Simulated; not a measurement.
# CrTe2: a relaxation, part 2 of 2

The task: find the equilibrium cell of CrTe2, and whether it has a gap.

DFT PBE+D3(BJ), scalar-relativistic, plane waves, PAW. The steps go on from the part before.

### 4 Relaxation repeated

The input, input.yaml:

```yaml
crystal:
  lattice:
    - [3.7484022946, 0.0, 0.0]
    - [-1.8742011473, 3.2462116107, 0.0]
    - [0.0, 0.0, 5.9340953516]
  atoms:
    - { symbol: Cr, position: [0.0, 0.0, 0.5], spin: 2.85 }
    - { symbol: Te, position: [0.3333333333, 0.6666666667, 0.2379370668], spin: -0.14 }
    - { symbol: Te, position: [0.6666666667, 0.3333333333, 0.7620629332], spin: -0.14 }
basis:
  ecutwfc: 420
kpoints:
  mp_grid: { grid: [15, 15, 8] }
hamiltonian:
  xc: pbe
  dispersion: d3bj
scf:
  occupations: { method: gaussian, width: 0.1 }
output:
  forces: true
  stress: true
  eigenvalues: true
  populations: true
  write_density: true
  write_potential: true
  elf: true
  volumetric_format: npy
magnetization:
  spin_polarized: true
relax:
  adjacent_minimum: "off"
  f_tol: 0.005
  max_steps: 80
  cell: { stress_tol: 0.05 }
```

Command:

```console
> dft run input.yaml --threads 8 --pin off --max-ram 22528MiB --backend cpu --events-out ev --progress --plain --runs-dir out
```

Output, shortened:

```text
Warning: RAYON_NUM_THREADS=8 ignored (pool sized by the plan → 8); use --threads N
[...]
Pseudopotentials: kind: paw
Pseudopotential: Cr, paw, valence charge 14, recommended cutoff 420 eV (normal), Cr.paw
Pseudopotential: Te, paw, valence charge 16, recommended cutoff 420 eV (normal), Te.paw
Functional definition: PBE
[...]
Crystal: 3 atoms, lattice volume = 72.207 Å³
Basis set: ecut = 420 eV, 1411 PW (Γ), exchange–correlation on 54×54×80 points (8 copies of the dense FFT grid, shifted against one another)
Bands: 30, of which v1, the nominal top of the filled ones, is band 23 counted from 1 (22 counted from 0)
Symmetry: 12 space group operations
Space group: P-3m1 (ITA 164), of the structure as read, at distance tolerance 4.2e-5 Å
Magnetic group: BNS 164.85 (UNI 1315), of the structure as read, at distance tolerance 4.2e-5 Å
k-points: 192 of 1800
[...]
Starting moments: Σ|m| = 3.13 μB on 3 of 3 sites
[...]
        0.008397      -0.000000       0.000000
       -0.000000       0.008397      -0.000000
        0.000000      -0.000000       0.037656
  P = ⅓ Tr σ = 0.0181 GPa (0.181 kbar)
--- Band table (eV; the first three rows and the last of 384) ---
[...]
--- Relaxed structure (1 steps of the walk, 1 accepted, 1 SCFs on fresh bases) ---
  F+E_penalty+E_count = -17339.79771712 eV   max|allowed force component| = 4.151e-3 eV/Å   (the final SCF, on the basis selected at the relaxed cell)
  cell:  # Å, volume = 72.2067 Å³
    - [3.7484022945841335, 0.0, 0.0]
    - [-1.8742011472920668, 3.2462116107137406, 0.0]
    - [0.0, 0.0, 5.9340953516]
  atoms:
    - { symbol: Cr, position: [0.0, 0.0, 0.5] }
    - { symbol: Te, position: [0.33333333333333337, 0.6666666666666667, 0.2379370668] }
    - { symbol: Te, position: [0.6666666666666667, 0.33333333333333337, 0.7620629332] }
--- Löwdin populations: 3 sites ---
  site symbol       q [e]    m [muB]
     0     Cr     13.6938     2.8844
     1     Te     16.0587    -0.2427
     2     Te     16.0587    -0.2427
  spilling = 0.004103 (of n_electrons = 46.000000)
```

Run time: 5.8 s. Hardware: 8 threads of AMD EPYC 9R45 (Zen 5), shared host; peak memory 0.98 GiB.

Relaxation path:

```
step  E - E(step 1) (eV/cell)  largest force component (eV/Å)  pressure (GPa)  volume (Å³)
   1                   0.0000                          0.0041            0.02        72.21
   2                   0.0000                          0.0042            0.02        72.21
```

Step 1 is the start. Step 2 repeats the geometry before it on a plane-wave basis chosen anew for that cell, so its energy need not be comparable with the rows above.

|  | before | after | change |
| --- | --- | --- | --- |
| a (Å) | 3.748 | 3.748 | 0.0 % |
| b (Å) | 3.748 | 3.748 | 0.0 % |
| c (Å) | 5.934 | 5.934 | 0.0 % |
| volume (Å³/atom) | 24.07 | 24.07 | 0.0 % |
| shortest distance (Å) | 2.665 | 2.665 | 0.0 % |
| space group (0.01 Å) | P-3m1 | P-3m1 | same |

Forces and stress were held to the start's 12 operations: a distortion of lower symmetry was not tested.

Site by site:

| atom | moment in the atom's sphere (μB) | Löwdin electrons |
| --- | --- | --- |
| Cr1 | 2.59 | 13.69 |
| Te2 | -0.13 | 16.06 |
| Te3 | -0.13 | 16.06 |

The Löwdin counts miss 0.19 of the 46 electrons, which the atomic orbitals do not span, so they are no charges.

Density in a lattice plane of the grid's cell (edges 3.75 and 5.93 Å, at 0.000 of the third edge), which holds Cr.

Ten even steps from '0' (0.02 e/Å³) to '9' (22.83 e/Å³):
```
0000000000000000
0000000000000000
0000000000000000
0000000000000000
0000000000000000
0000000000000000
0000000000000000
1100000000000001
6420000000000024
9731000000000137
6420000000000024
1100000000000001
0000000000000000
0000000000000000
0000000000000000
0000000000000000
0000000000000000
0000000000000000
0000000000000000
0000000000000000
```
Columns run along the first of these edges and rows up along the second, over one cell in 16 and 20 even steps from the bottom left corner. Atoms in the plane (fractional): Cr at (0.00, 0.50).

ELF in the same plane.

Values, 12 rows by 8 columns:
```
0.03 0.07 0.23 0.43 0.49 0.43 0.23 0.07
0.10 0.19 0.47 0.59 0.58 0.59 0.47 0.19
0.16 0.27 0.57 0.58 0.53 0.58 0.57 0.27
0.15 0.15 0.45 0.62 0.57 0.62 0.45 0.15
0.77 0.48 0.18 0.40 0.44 0.40 0.18 0.48
0.95 0.78 0.20 0.20 0.24 0.20 0.20 0.78
0.77 0.48 0.18 0.40 0.44 0.40 0.18 0.48
0.15 0.15 0.45 0.62 0.57 0.62 0.45 0.15
0.16 0.27 0.57 0.58 0.53 0.58 0.57 0.27
0.10 0.19 0.47 0.59 0.58 0.59 0.47 0.19
0.03 0.07 0.23 0.43 0.49 0.43 0.23 0.07
0.01 0.03 0.08 0.16 0.20 0.16 0.08 0.03
```
Columns run along the first of these edges and rows up along the second, over one cell in 8 and 12 even steps from the bottom left corner. Atoms in the plane (fractional): Cr at (0.00, 0.50).

Both are smooth fields of the valence electrons: close to the nuclei they are not physical.

Spin density (up less down) in a lattice plane of the grid's cell (edges 3.75 and 5.93 Å, at 0.000 of the third edge), which holds Cr.

Ten even steps from ' ' (-0.02 e/Å³) to '@' (4.20 e/Å³):
```
                                
                                
                                
                                
                                
                                
                                
::..                          ..
**==::                      ::==
@@##--..                  ..--##
**==::                      ::==
::..                          ..
                                
                                
                                
                                
                                
                                
                                
                                
```
Columns run along the first of these edges and rows up along the second, over one cell in 16 and 20 even steps from the bottom left corner. Atoms in the plane (fractional): Cr at (0.00, 0.50).

The highest ELF values outside the cores: 0.69 beside Te, off the lines to its neighbours, 1.3 Å from Te; 0.67 on the Te–Cr line, 1.3 Å from Te.

### 5 Summary of results

What follows sums up all 2 parts. Changes of volume or cell count from the first structure of part 1.

```
                      quantity                                                                       value
                  relaxed cell  a = 3.748 Å, b = 3.748 Å, c = 5.934 Å, α = 90.00°, β = 90.00°, γ = 120.00°
          space group (0.01 Å)                                                             P-3m1 (No. 164)
                        volume                                                               24.07 Å³/atom
                  total moment                                                                2.41 μB/cell
energy, smearing taken to zero                                                          -5779.9314 eV/atom
               gap on the mesh                                                                none (metal)
            remaining pressure                                                                    0.02 GPa
```

In words: The cell shrank by 9.9 % in volume on relaxing. Measured lattice constant a of CrTe2: 3.79 Å (quoted in “Room-temperature intrinsic ferromagnetism in epitaxial CrTe2 ultrathin films”, 2021, pmc:8093203). This calculation gives 3.748 Å (-1.1 %). That is the cell relaxed with PBE+D3(BJ), without thermal expansion or zero-point motion. The mesh shows no gap. The largest site moment is 2.59 μB. Spin-orbit coupling is left out for Te.
